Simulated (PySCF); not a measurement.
# SnSe: the SCF solver's settings

Aim: find out which solver settings change the answer for SnSe.

The runs use PySCF 2.14.0; each script names its method and basis.

5 further runs of the same task are left out: 1 for a known fault of the program, 4 that didn't finish.

## 1. Where the work starts

SnSe: 2 atoms, charge 0, spin multiplicity 1.

Bond lengths: Sn1–Se2 2.465 Å.

## 2. Base script

input.py reads:

```python
from pyscf import gto, dft

mol = gto.M(
    atom='Sn 0 0 0; Se 0 0 2.465',
    basis='lanl2dz',
    ecp={'Sn': 'lanl2dz', 'Se': 'lanl2dz'},
    charge=0,
    spin=0,
    verbose=4,
)
mf = dft.RKS(mol, xc='m06l')
mf.kernel()
g = mf.nuc_grad_method()
g.grid_response = True
g.kernel()
mf.dip_moment()
print('orbital energies (hartree):', mf.mo_energy[..., max(0, mol.nelec[1]-3):mol.nelec[0]+3].round(4))
```

Command:

```console
python input.py
```

The log of this run is left out.

It gives: E(SCF) = -12.622380 Eh, 12 cycles, μ = 3.63 D, gradient on the second atom 0.0144 Eh/bohr.

The bond length is a typed value, not an optimised one.

## 3. Initial guess 1e

Run 1 changes initial guess: minao → 1e.

Edit input.py of step 2 so:

```diff
@@ -11,2 +11,3 @@
 mf = dft.RKS(mol, xc='m06l')
+mf.init_guess = '1e'
 mf.kernel()
```

Command:

```console
python input.py
```

Output, cut to the lines that bear on the results:

```text
[lines on the frontier levels of each cycle are left out]
PySCF version 2.14.0

[INPUT] verbose = 4
[INPUT] num. atoms = 2
[INPUT] num. electrons = 10
[INPUT] charge = 0
[INPUT] spin (= nelec alpha-beta = 2S) = 0
[INPUT] symmetry False subgroup None
[INPUT] Mole.unit = angstrom
[INPUT] Symbol           X                Y                Z      unit          X                Y                Z       unit  Magmom
[INPUT]  1 Sn     0.000000000000   0.000000000000   0.000000000000 AA    0.000000000000   0.000000000000   0.000000000000 Bohr   0.0
[INPUT]  2 Se     0.000000000000   0.000000000000   2.465000000000 AA    0.000000000000   0.000000000000   4.658174897053 Bohr   0.0

nuclear repulsion = 5.15223247954564
number of shells = 8
number of NR pGTOs = 24
number of NR cGTOs = 16
basis = lanl2dz
ecp = {'Sn': 'lanl2dz', 'Se': 'lanl2dz'}

******** <class 'pyscf.dft.rks.RKS'> ********
method = RKS
initial guess = 1e
damping factor = 0
level_shift factor = 0
DIIS = <class 'pyscf.scf.diis.CDIIS'>
diis_start_cycle = 1
diis_space = 8
diis_damp = 0
SCF conv_tol = 1e-09
SCF conv_tol_grad = None
SCF max_cycles = 50
direct_scf = True
direct_scf_tol = 1e-13
XC library pyscf.dft.libxc version 7.0.0
    S. Lehtola, C. Steigemann, M. J.T. Oliveira, and M. A.L. Marques.,  SoftwareX 7, 1–5 (2018)
XC functionals = m06l
    Y. Zhao and D. G. Truhlar.,  J. Chem. Phys. 125, 194101 (2006)
    Y. Zhao and D. G. Truhlar.,  J. Chem. Phys. 125, 194101 (2006)
    Y. Zhao and D. G. Truhlar.,  Theor. Chem. Acc. 120, 215 (2008)
radial grids:
    Treutler-Ahlrichs [JCP 102, 346 (1995); DOI:10.1063/1.469408] (M4) radial grids

becke partition: Becke, JCP 88, 2547 (1988); DOI:10.1063/1.454033
pruning grids: <function nwchem_prune>
grids dens level: 3
symmetrized grids: False
atomic radii adjust function: <function treutler_atomic_radii_adjust>
small_rho_cutoff = 0
Set gradient conv threshold to 3.16228e-05
Initial guess from hcore.
tot grids = 42384
init E= -10.383238754423
cycle= 1 E= -5.66942129437434  delta_E= 4.71  |g|= 1.77  |ddm|=  9.3
cycle= 2 E= -7.92914653504602  delta_E= -2.26  |g|= 1.38  |ddm|= 13.2
cycle= 3 E= -12.5636309869817  delta_E= -4.63  |g|= 0.326  |ddm|= 10.3
cycle= 4 E= -12.5644730335578  delta_E= -0.000842  |g|= 0.297  |ddm|= 0.411
cycle= 5 E= -12.5850470953217  delta_E= -0.0206  |g|= 0.252  |ddm|= 0.158
cycle= 6 E= -12.6160894984279  delta_E= -0.031  |g|= 0.0959  |ddm|= 0.311
cycle= 7 E= -12.6223581387959  delta_E= -0.00627  |g|= 0.00613  |ddm|= 0.15
cycle= 8 E= -12.6223756780884  delta_E= -1.75e-05  |g|= 0.00267  |ddm|= 0.0147
cycle= 9 E= -12.6223758033549  delta_E= -1.25e-07  |g|= 0.00279  |ddm|= 0.00774
cycle= 10 E= -12.6223800592938  delta_E= -4.26e-06  |g|= 0.000423  |ddm|= 0.00292
cycle= 11 E= -12.6223801620725  delta_E= -1.03e-07  |g|= 4.61e-05  |ddm|= 0.000461
cycle= 12 E= -12.6223801632435  delta_E= -1.17e-09  |g|= 8.94e-06  |ddm|= 6.7e-05
cycle= 13 E= -12.62238016329  delta_E= -4.65e-11  |g|= 1.72e-07  |ddm|= 1.11e-05
Extra cycle  E= -12.6223801632896  delta_E= 3.77e-13  |g|= 8.44e-07  |ddm|= 1.18e-06
converged SCF energy = -12.6223801632896

******** <class 'pyscf.grad.rks.Gradients'> for <class 'pyscf.dft.rks.RKS'> ********
unit = Eh/Bohr
grid_response = True
--------------- RKS gradients ---------------
         x                y                z
0 Sn     0.0000000000     0.0000000000    -0.0143836396
1 Se    -0.0000000000    -0.0000000000     0.0143836396
----------------------------------------------
Dipole moment(X, Y, Z, Debye):  0.00000,  0.00000, -3.63457
orbital energies (hartree): [-0.2399 -0.2274 -0.2274 -0.1227 -0.1227 -0.0104]
```

It took 1.2 s on 1 thread, shared host.

This run: E(SCF) = -12.622380 Eh (no change), 13 cycles, μ = 3.63 D, gradient on the second atom 0.0144 Eh/bohr.

## 4. Second-order solver on

Run 2 changes second-order solver: off → on.

Edit input.py of step 2 so:

```diff
@@ -11,2 +11,3 @@
 mf = dft.RKS(mol, xc='m06l')
+mf = mf.newton()
 mf.kernel()
```

Command:

```console
python input.py
```

Output:

```text
[... 20 set-up lines left out, the same as in an earlier log ...]
******** <class 'pyscf.soscf.newton_ah.SecondOrderRKS'> ********
method = SecondOrderRKS
initial guess = minao
[... 26 set-up lines left out, the same as in an earlier log ...]
******** <class 'pyscf.dft.rks.RKS'> Newton solver flags ********
SCF tol = 1e-09
conv_tol_grad = None
max. SCF cycles = 50
[... 2 set-up lines left out, the same as in an earlier log ...]
max_cycle_inner = 12
max_stepsize = 0.05
ah_start_tol = 1e+09
ah_level_shift = 0
ah_conv_tol = 1e-12
ah_lindep = 1e-14
ah_start_cycle = 1
ah_max_cycle = 40
ah_grad_trust_region = 2.5
kf_interval = 4
kf_trust_region = 5
canonicalization = True
Set conv_tol_grad to 3.16228e-05
Initial guess from minao.
[... 1 set-up line left out, the same as in an earlier log ...]
Initial guess E= -11.9540045768946  |g|= 1.06524
macro= 0  E= -12.6079454463765  delta_E= -0.653941  |g|= 0.307155  3 KF 17 JK
macro= 1  E= -12.6223794403986  delta_E= -0.014434  |g|= 0.0131665  3 KF 9 JK
macro= 2  E= -12.6223801632195  delta_E= -7.22821e-07  |g|= 8.20334e-05  2 KF 6 JK
macro= 3  E= -12.6223801632195  delta_E= 0  |g|= 1.05456e-05  1 KF 2 JK
Canonicalize SCF orbitals
macro X = 4  E=-12.6223801632195  |g|= 1.05456e-05  total 10 KF 39 JK
converged SCF energy = -12.6223801632195

******** <class 'pyscf.grad.rks.Gradients'> for <class 'pyscf.soscf.newton_ah.SecondOrderRKS'> ********
unit = Eh/Bohr
grid_response = True
--------------- SecondOrderRKS gradients ---------------
         x                y                z
0 Sn    -0.0000000000     0.0000000000    -0.0143841475
1 Se     0.0000000000    -0.0000000000     0.0143841475
----------------------------------------------
Dipole moment(X, Y, Z, Debye): -0.00000, -0.00000, -3.63457
orbital energies (hartree): [-0.2399 -0.2274 -0.2274 -0.1227 -0.1227 -0.0104]
```

Run time: 1.9 s. Hardware: 1 thread, shared host.

Outcome: E(SCF) = -12.622380 Eh (no change), 4 macro-iterations, μ = 3.63 D, gradient on the second atom 0.0144 Eh/bohr.

## 5. Smearing width 0.05 hartree

Run 3 changes smearing width: none → 0.05 hartree; step after the SCF: gradient → none.

Edit input.py of step 2 so:

```diff
@@ -1,2 +1,2 @@
-from pyscf import gto, dft
+from pyscf import gto, dft, scf
 
@@ -11,6 +11,4 @@
 mf = dft.RKS(mol, xc='m06l')
+mf = scf.addons.smearing_(mf, sigma=0.05, method='fermi')
 mf.kernel()
-g = mf.nuc_grad_method()
-g.grid_response = True
-g.kernel()
 mf.dip_moment()
```

Command:

```console
python input.py
```

Output:

```text
[... 20 set-up lines left out, the same as in an earlier log ...]
******** <class 'pyscf.scf.smearing.SmearingRKS'> ********
method = SmearingRKS
[... 30 set-up lines left out, the same as in an earlier log ...]
init E= 8.92806536244799
    sigma = 0.05  Optimized mu = 0.0204285067864  entropy = 7.02423928112
    Total E(T) = -11.882461722912  Free energy = -12.2336736869683  E0 = -12.0580677049402
cycle= 1 E= -11.882461722912  delta_E= -20.8  |g|= 0.679  |ddm|= 4.28
    sigma = 0.05  Optimized mu = -0.217004102544  entropy = 2.19186155435
    Total E(T) = -11.6147780290564  Free energy = -11.7243711067738  E0 = -11.6695745679151
cycle= 2 E= -11.6147780290564  delta_E= 0.268  |g|= 0.759  |ddm|= 2.58
    sigma = 0.05  Optimized mu = -0.205353596829  entropy = 5.30430910326
    Total E(T) = -12.4800868968266  Free energy = -12.7453023519896  E0 = -12.6126946244081
cycle= 3 E= -12.4800868968266  delta_E= -0.865  |g|= 0.0962  |ddm|=  1.6
    sigma = 0.05  Optimized mu = -0.181034230521  entropy = 5.49731666141
    Total E(T) = -12.4825250530681  Free energy = -12.7573908861388  E0 = -12.6199579696035
cycle= 4 E= -12.4825250530681  delta_E= -0.00244  |g|= 0.0292  |ddm|= 0.158
    sigma = 0.05  Optimized mu = -0.179771033064  entropy = 5.62873051434
    Total E(T) = -12.4769503737259  Free energy = -12.758386899443  E0 = -12.6176686365845
cycle= 5 E= -12.4769503737259  delta_E= 0.00557  |g|= 0.0125  |ddm|= 0.059
    sigma = 0.05  Optimized mu = -0.178251133581  entropy = 5.59187349491
    Total E(T) = -12.4789859899459  Free energy = -12.7585796646913  E0 = -12.6187828273186
cycle= 6 E= -12.4789859899459  delta_E= -0.00204  |g|= 0.0026  |ddm|= 0.0232
    sigma = 0.05  Optimized mu = -0.17835491216  entropy = 5.60362531806
    Total E(T) = -12.4784075251702  Free energy = -12.7585887910733  E0 = -12.6184981581218
cycle= 7 E= -12.4784075251702  delta_E= 0.000578  |g|= 0.000762  |ddm|= 0.00513
    sigma = 0.05  Optimized mu = -0.178390958087  entropy = 5.60145802404
    Total E(T) = -12.4785167107722  Free energy = -12.7585896119742  E0 = -12.6185531613732
cycle= 8 E= -12.4785167107722  delta_E= -0.000109  |g|= 2.8e-05  |ddm|= 0.0011
    sigma = 0.05  Optimized mu = -0.178399294148  entropy = 5.60139241937
    Total E(T) = -12.4785199920205  Free energy = -12.7585896129887  E0 = -12.6185548025046
cycle= 9 E= -12.4785199920205  delta_E= -3.28e-06  |g|= 5.75e-06  |ddm|= 3.55e-05
    sigma = 0.05  Optimized mu = -0.178399449159  entropy = 5.60137092507
    Total E(T) = -12.4785210667827  Free energy = -12.7585896130359  E0 = -12.6185553399093
cycle= 10 E= -12.4785210667827  delta_E= -1.07e-06  |g|= 5.03e-07  |ddm|= 8.9e-06
    sigma = 0.05  Optimized mu = -0.178399437051  entropy = 5.60137221983
    Total E(T) = -12.4785210020447  Free energy = -12.7585896130363  E0 = -12.6185553075405
cycle= 11 E= -12.4785210020447  delta_E= 6.47e-08  |g|= 5.01e-09  |ddm|= 7.8e-07
    sigma = 0.05  Optimized mu = -0.178399437994  entropy = 5.60137221301
    Total E(T) = -12.4785210023856  Free energy = -12.7585896130363  E0 = -12.618555307711
cycle= 12 E= -12.4785210023856  delta_E= -3.41e-10  |g|= 3.19e-09  |ddm|= 1.01e-08
    sigma = 0.05  Optimized mu = -0.178399439701  entropy = 5.60137217799
    Total E(T) = -12.4785210041367  Free energy = -12.7585896130363  E0 = -12.6185553085865
Extra cycle  E= -12.4785210041367  delta_E= -1.75e-09  |g|= 7.58e-09  |ddm|= 1.72e-08
converged SCF energy = -12.4785210041367
Dipole moment(X, Y, Z, Debye): -0.00000,  0.00000, -1.48029
orbital energies (hartree): [-0.256  -0.2523 -0.2523 -0.1253 -0.1253 -0.0215]
```

Wall time 1.1 s (1 thread, shared host).

This run: E(SCF) = -12.478521 Eh (+3.9146 eV from the base), 12 cycles, μ = 1.48 D.

The energy is that at the smeared occupations, without the entropy term.

## 6. DIIS space 4

Run 4 changes DIIS space: default → 4.

Edit input.py of step 2 so:

```diff
@@ -11,2 +11,3 @@
 mf = dft.RKS(mol, xc='m06l')
+mf.diis_space = 4
 mf.kernel()
```

Command:

```console
python input.py
```

Output, cut to the lines that bear on the results:

```text
[lines on the frontier levels of each cycle are left out]
[... 27 set-up lines left out, the same as in an earlier log ...]
diis_space = 4
[... 24 set-up lines left out, the same as in an earlier log ...]
init E= 8.92806536244799
cycle= 1 E= -11.9540045768946  delta_E= -20.9  |g|= 1.07  |ddm|= 4.32
cycle= 2 E= -11.6070438875695  delta_E= 0.347  |g|= 1.07  |ddm|= 3.21
cycle= 3 E= -12.4298526162525  delta_E= -0.823  |g|= 0.635  |ddm|= 2.74
cycle= 4 E= -12.6079192225646  delta_E= -0.178  |g|= 0.175  |ddm|= 0.531
cycle= 5 E= -12.5788302139496  delta_E= 0.0291  |g|= 0.293  |ddm|= 0.232
cycle= 6 E= -12.6159201489264  delta_E= -0.0371  |g|= 0.11  |ddm|= 0.19
cycle= 7 E= -12.6217814292357  delta_E= -0.00586  |g|= 0.0316  |ddm|= 0.17
cycle= 8 E= -12.6223085284934  delta_E= -0.000527  |g|= 0.011  |ddm|= 0.0537
cycle= 9 E= -12.6223801493176  delta_E= -7.16e-05  |g|= 0.000167  |ddm|= 0.0137
cycle= 10 E= -12.6223801621991  delta_E= -1.29e-08  |g|= 4.2e-05  |ddm|= 0.000285
cycle= 11 E= -12.6223801632544  delta_E= -1.06e-09  |g|= 8.35e-06  |ddm|= 5.79e-05
cycle= 12 E= -12.6223801632898  delta_E= -3.54e-11  |g|= 4.92e-07  |ddm|= 8.83e-06
Extra cycle  E= -12.6223801632869  delta_E= 2.97e-12  |g|= 2.37e-06  |ddm|= 3.36e-06
converged SCF energy = -12.6223801632869

******** <class 'pyscf.grad.rks.Gradients'> for <class 'pyscf.dft.rks.RKS'> ********
unit = Eh/Bohr
grid_response = True
--------------- RKS gradients ---------------
         x                y                z
0 Sn     0.0000000000    -0.0000000000    -0.0143834808
1 Se    -0.0000000000     0.0000000000     0.0143834808
----------------------------------------------
Dipole moment(X, Y, Z, Debye): -0.00000,  0.00000, -3.63464
orbital energies (hartree): [-0.2399 -0.2274 -0.2274 -0.1227 -0.1227 -0.0104]
```

Wall time 1.2 s (1 thread, shared host).

Result: E(SCF) = -12.622380 Eh (no change), 12 cycles, μ = 3.63 D, gradient on the second atom 0.0144 Eh/bohr.

## 7. All runs together

```
                        run  E(SCF) (hartree)  from base (eV)   cycles  gap (eV)  SCF dipole (D)
                       base        -12.622380               0       12      2.85            3.63
           initial guess 1e        -12.622380          0.0000       13      2.85            3.63
     second-order solver on        -12.622380          0.0000  4 macro      2.85            3.63
smearing width 0.05 hartree        -12.478521         +3.9146       12       n/a            1.48
               DIIS space 4        -12.622380          0.0000       12      2.85            3.63
```

Wall time on 1 thread, shared host, start-up included: base 1.2 s; initial guess 1e 1.2 s; second-order solver on 1.9 s; smearing width 0.05 hartree 1.1 s; DIIS space 4 1.2 s.

Distance from each run's final energy (log10 hartree) by cycle:

```csv
run,cycle 1,cycle 2,cycle 3,cycle 5,cycle 8,cycle 12
base,-0.2,0.0,-0.7,-1.4,-4.7,< -11
initial guess 1e,0.8,0.7,-1.2,-1.4,-5.3,-10.3
second-order solver on,-1.8,-6.1,< -11,done,done,done
smearing width 0.05 hartree,-0.2,-0.1,-2.8,-2.8,-5.4,-8.8
DIIS space 4,-0.2,0.0,-0.7,-1.4,-4.1,< -11
```

What this shows: With initial guess 1e or second-order solver on or DIIS space 4 the SCF ends at the base energy. 
